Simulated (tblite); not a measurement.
Li2MgZrO4: GFN2-xTB, run from Python

These are simulated results from tblite 0.8.0, not measurements. The cell began as a database structure and was relaxed with r2SCAN in plane waves (unnamed code). It may be hypothetical. All runs are without spin polarisation.

Space group I-4m2 (No. 119), tetragonal; a = 4.209 Å, c = 8.954 Å in the conventional setting, 9.91 Å³ an atom. Li is surrounded by 6 O at 2.11–2.40 Å; Li is surrounded by 6 O at 2.11–2.36 Å; Mg is surrounded by 6 O at 2.11–2.12 Å; Zr is surrounded by 6 O at 2.07–2.11 Å; O is surrounded by 1 Zr at 2.07 Å and 2 Mg at 2.11 Å and 3 Li at 2.11–2.40 Å; O is surrounded by 3 Li at 2.11–2.36 Å and 2 Zr at 2.11 Å and 1 Mg at 2.12 Å.

tblite solves periodic systems at the zone centre alone, so the script builds a cluster of 2×2×1 conventional cells (64 atoms), which folds in a coarse mesh of k points.

The script, run.py:

```python
import json
from ase import Atoms
from ase.build import make_supercell
from ase.units import Bohr, GPa, Hartree
from tblite.interface import Calculator

atoms = Atoms(['Li', 'Li', 'Mg', 'Zr', 'O', 'O', 'O', 'O'],
              cell=[[-2.10425604, 2.10425604, 4.47699924], [2.10425604, -2.10425604, 4.47699924], [2.10425604, 2.10425604, -4.47699924]],
              scaled_positions=[[0.5, 0.5, 0.0], [0.75, 0.25, 0.5], [0.25, 0.75, 0.5], [0.0, 0.0, 0.0], [0.768567073, 0.768567073, 0.0], [0.013717167, 0.513717167, 0.5], [0.486282833, 0.986282833, 0.5], [0.231432927, 0.231432927, 0.0]],
              pbc=True)
cluster = make_supercell(atoms, [[0, 2, 2], [2, 0, 2], [1, 1, 0]])
calc = Calculator('GFN2-xTB', cluster.numbers, cluster.positions / Bohr, lattice=cluster.cell[:] / Bohr, periodic=cluster.pbc)
calc.set('temperature', 0.02 / Hartree)
calc.set('max-iter', 150)
res = calc.singlepoint()
levels = res.get('orbital-energies') * Hartree
nv = round(res.get('orbital-occupations').sum() / 2)
cells = len(cluster) // len(atoms)
out = {'energy_per_cell': res.get('energy') * Hartree / cells, 'homo': levels[nv - 1], 'lumo': levels[nv],
       'stress': (-res.get('virial') * Hartree / cluster.get_volume() / GPa).tolist(), 'charges': res.get('charges')[:len(atoms)].tolist(), 'electrons': 2 * nv / cells}
json.dump(out, open('results.json', 'w'))
for key, value in out.items():
    print(key, value)
```

Command: `python run.py`. It took 11 s on 1 thread of Arm Neoverse V2, with other jobs on the host, peak memory 0.11 GiB.

The log:

```
------------------------------------------------------------
  cycle        total energy    energy error   density error
------------------------------------------------------------
      1     -138.9915433835  -1.3945250E+02   5.9166104E-01
      2     -120.5047126407   1.8486831E+01   7.9091230E-01
      3     -146.7467459470  -2.6242033E+01   3.7511008E-01
      4     -155.7423039713  -8.9955580E+00   3.3607273E-01
      5     -156.6370969953  -8.9479302E-01   3.1520424E-01
      6     -155.4619808769   1.1751161E+00   3.4374094E-01
      7     -154.5206151454   9.4136573E-01   3.8717583E-01
      8     -195.5072019780  -4.0986587E+01   5.1872753E-01
      9     -160.7926754349   3.4714527E+01   3.2026106E-01
     10     -157.3682293909   3.4244460E+00   1.6880532E-01
     11     -157.4639833377  -9.5753947E-02   1.6539012E-01
     12     -157.3437102004   1.2027314E-01   1.7307433E-01
     13     -157.3321651730   1.1545027E-02   1.7278302E-01
     14     -156.4726937273   8.5947145E-01   1.7749591E-01
     15     -155.7927704072   6.7992332E-01   1.9312619E-01
     16     -155.2217738325   5.7099657E-01   2.1188900E-01
     17     -154.7349728261   4.8680101E-01   2.2931831E-01
     18     -155.5531663919  -8.1819357E-01   2.0157604E-01
     19     -155.7970769474  -2.4391056E-01   1.9438729E-01
     20     -155.9143709741  -1.1729403E-01   1.9274995E-01
     21     -155.9969870104  -8.2616036E-02   1.9172337E-01
     22     -155.9523142723   4.4672738E-02   1.9271520E-01
     23     -156.0465879529  -9.4273681E-02   1.9231312E-01
     24     -155.9093643205   1.3722363E-01   1.9390518E-01
     25     -155.5984767564   3.1088756E-01   2.0132522E-01
     26     -155.7352246960  -1.3674794E-01   1.9583421E-01
     27     -154.6266498859   1.1085748E+00   2.2850210E-01
     28     -155.9064464664  -1.2797966E+00   1.9254344E-01
     29     -156.5305488160  -6.2410235E-01   2.0126739E-01
     30     -156.5636076160  -3.3058800E-02   2.0173460E-01
     31     -156.5527101717   1.0897444E-02   2.0854009E-01
     32     -157.0005232777  -4.4781311E-01   2.3387355E-01
     33     -157.0981835005  -9.7660223E-02   2.3963842E-01
     34     -156.8849982388   2.1318526E-01   2.2714296E-01
     35     -156.8436416190   4.1356620E-02   2.2505174E-01
     36     -156.7959144776   4.7727141E-02   2.2314499E-01
     37     -156.7959531051  -3.8627423E-05   2.3066995E-01
     38     -156.6858788742   1.1007423E-01   2.2528475E-01
     39     -156.3405227357   3.4535614E-01   2.1939725E-01
     40     -156.4462836306  -1.0576089E-01   2.2900095E-01
     41     -156.2738201516   1.7246348E-01   2.2268271E-01
     42     -155.8692960006   4.0452415E-01   2.2142496E-01
     43     -155.5713058057   2.9799019E-01   2.2515024E-01
     44     -155.2832364800   2.8806933E-01   2.3120032E-01
     45     -155.3130927032  -2.9856223E-02   2.3044997E-01
     46     -154.7376766524   5.7541605E-01   2.4580640E-01
     47     -154.9700638071  -2.3238715E-01   2.3853227E-01
     48     -155.4792589598  -5.0919515E-01   2.2620653E-01
     49     -155.8477315626  -3.6847260E-01   2.2184870E-01
     50     -155.7874189343   6.0312628E-02   2.2259083E-01
[... 5 lines left out ...]
     56     -156.0884461033   1.0459677E+00   2.1734419E-01
     57     -156.6615181472  -5.7307204E-01   2.2444706E-01
     58     -156.6264428006   3.5075347E-02   2.2320151E-01
     59     -156.3146283063   3.1181449E-01   2.1755168E-01
     60     -155.4321159717   8.8251233E-01   2.2849152E-01
     61     -155.3495102447   8.2605727E-02   2.3044458E-01
     62     -155.2284047053   1.2110554E-01   2.3399192E-01
     63     -155.2254573026   2.9474027E-03   2.3406791E-01
     64     -155.1946413468   3.0815956E-02   2.3478597E-01
     65     -155.1977154018  -3.0740551E-03   2.3471493E-01
     66     -155.0201382037   1.7757720E-01   2.3977119E-01
     67     -155.1829660770  -1.6282787E-01   2.3527346E-01
     68     -155.8397014647  -6.5673539E-01   2.1941837E-01
     69     -155.8461613412  -6.4598765E-03   2.2139488E-01
     70     -156.4414360140  -5.9527467E-01   2.1802414E-01
     71     -155.7755359158   6.6590010E-01   2.2407478E-01
     72     -155.5312224955   2.4431342E-01   2.3015329E-01
     73     -155.5054808287   2.5741667E-02   2.3060935E-01
     74     -155.3963177480   1.0916308E-01   2.3344985E-01
     75     -155.4138531681  -1.7535420E-02   2.3262673E-01
     76     -155.4033202548   1.0532913E-02   2.3289196E-01
     77     -155.4081940967  -4.8738419E-03   2.3260727E-01
     78     -155.3877736457   2.0420451E-02   2.3327546E-01
     79     -155.3566614680   3.1112178E-02   2.3378292E-01
     80     -154.7430503459   6.1361112E-01   2.5227975E-01
     81     -154.6963512428   4.6699103E-02   2.5362422E-01
     82     -154.3732560870   3.2309516E-01   2.6407412E-01
     83     -154.6992661321  -3.2601005E-01   2.5439446E-01
     84     -154.5932844889   1.0598164E-01   2.5789656E-01
     85     -155.1297930293  -5.3650854E-01   2.4243158E-01
     86     -154.7443609119   3.8543212E-01   2.5656768E-01
     87     -154.9398943213  -1.9553341E-01   2.5058858E-01
     88     -154.4744508460   4.6544348E-01   2.6537767E-01
     89     -154.4604956227   1.3955223E-02   2.6595233E-01
     90     -154.5187981894  -5.8302567E-02   2.6417683E-01
     91     -154.5385555600  -1.9757371E-02   2.6368405E-01
     92     -154.4328132496   1.0574231E-01   2.6695583E-01
     93     -154.4949148757  -6.2101626E-02   2.6513904E-01
     94     -154.0647545516   4.3016032E-01   2.7881891E-01
     95     -154.0595899921   5.1645595E-03   2.7922533E-01
     96     -153.7618441150   2.9774588E-01   2.8930835E-01
     97     -153.8481627777  -8.6318663E-02   2.8672051E-01
     98     -153.7508299003   9.7332877E-02   2.8997719E-01
     99     -153.7717045303  -2.0874630E-02   2.8935653E-01
    100     -153.7116294843   6.0075046E-02   2.9135108E-01
    101     -153.6987460313   1.2883453E-02   2.9171571E-01
    102     -153.6196257965   7.9120235E-02   2.9422700E-01
    103     -153.7036396960  -8.4013899E-02   2.9155044E-01
    104     -153.6302286910   7.3411005E-02   2.9380496E-01
    105     -153.5847756984   4.5452993E-02   2.9524882E-01
    106     -153.7129986498  -1.2822295E-01   2.9152431E-01
    107     -153.7047055334   8.2931164E-03   2.9189291E-01
    108     -153.6717717235   3.2933810E-02   2.9282938E-01
    109     -153.8465986423  -1.7482692E-01   2.8761064E-01
    110     -153.8196777679   2.6920874E-02   2.8938006E-01
    111     -153.7407517024   7.8926065E-02   2.9167701E-01
    112     -153.6971435668   4.3608136E-02   2.9302413E-01
    113     -153.7282144205  -3.1070854E-02   2.9227051E-01
    114     -153.7344193160  -6.2048954E-03   2.9208866E-01
    115     -153.5893099200   1.4510940E-01   2.9669650E-01
    116     -153.5892880031   2.1916922E-05   2.9669686E-01
    117     -153.6871196664  -9.7831663E-02   2.9375665E-01
    118     -153.5468968346   1.4022283E-01   2.9812977E-01
    119     -153.5569963054  -1.0099471E-02   2.9778753E-01
    120     -153.6165955277  -5.9599222E-02   2.9601857E-01
    121     -153.6488960358  -3.2300508E-02   2.9518373E-01
    122     -153.8424254714  -1.9352944E-01   2.8906931E-01
    123     -153.8213704688   2.1055003E-02   2.8973723E-01
    124     -154.0495160986  -2.2814563E-01   2.8317013E-01
    125     -154.2352877848  -1.8577169E-01   2.7775354E-01
    126     -154.2398471292  -4.5593444E-03   2.7752785E-01
    127     -154.5974190984  -3.5757197E-01   2.6754048E-01
    128     -154.1636602880   4.3375881E-01   2.8064130E-01
    129     -154.1852921339  -2.1631846E-02   2.8001324E-01
    130     -154.2852293883  -9.9937254E-02   2.7719966E-01
    131     -154.4384426432  -1.5321325E-01   2.7336120E-01
    132     -154.4304129637   8.0296795E-03   2.7358541E-01
    133     -154.5432935862  -1.1288062E-01   2.7084162E-01
    134     -154.4998018628   4.3491723E-02   2.7210683E-01
    135     -154.4792651867   2.0536676E-02   2.7275816E-01
    136     -154.5774756368  -9.8210450E-02   2.7057495E-01
    137     -154.6989901256  -1.2151449E-01   2.6787104E-01
    138     -154.6783026601   2.0687465E-02   2.6833848E-01
    139     -154.6371193285   4.1183332E-02   2.6922803E-01
    140     -154.6720396443  -3.4920316E-02   2.6833008E-01
    141     -154.6908645785  -1.8824934E-02   2.6780712E-01
    142     -154.7205803398  -2.9715761E-02   2.6707338E-01
    143     -154.7038964777   1.6683862E-02   2.6750877E-01
    144     -154.6873297575   1.6566720E-02   2.6801996E-01
    145     -154.7702215448  -8.2891787E-02   2.6599179E-01
    146     -154.7685052099   1.7163349E-03   2.6600716E-01
    147     -154.7668863638   1.6188461E-03   2.6604605E-01
    148     -154.7482334434   1.8652920E-02   2.6649481E-01
    149     -154.7445991799   3.6342635E-03   2.6656737E-01
    150     -154.6102667365   1.3433244E-01   2.7019756E-01
------------------------------------------------------------

 total:                                  10.050 sec
tblite.exceptions.TBLiteRuntimeError: SCF not converged in 150 cycles
```

The self-consistent cycle didn't converge within its limit, so this run gives no property of the crystal.

xTB was fitted mostly to molecules, and a small cluster samples few k points, so gaps, pressures and kinks along a curve can be far from a solid's.

Spin-orbit coupling is left out.
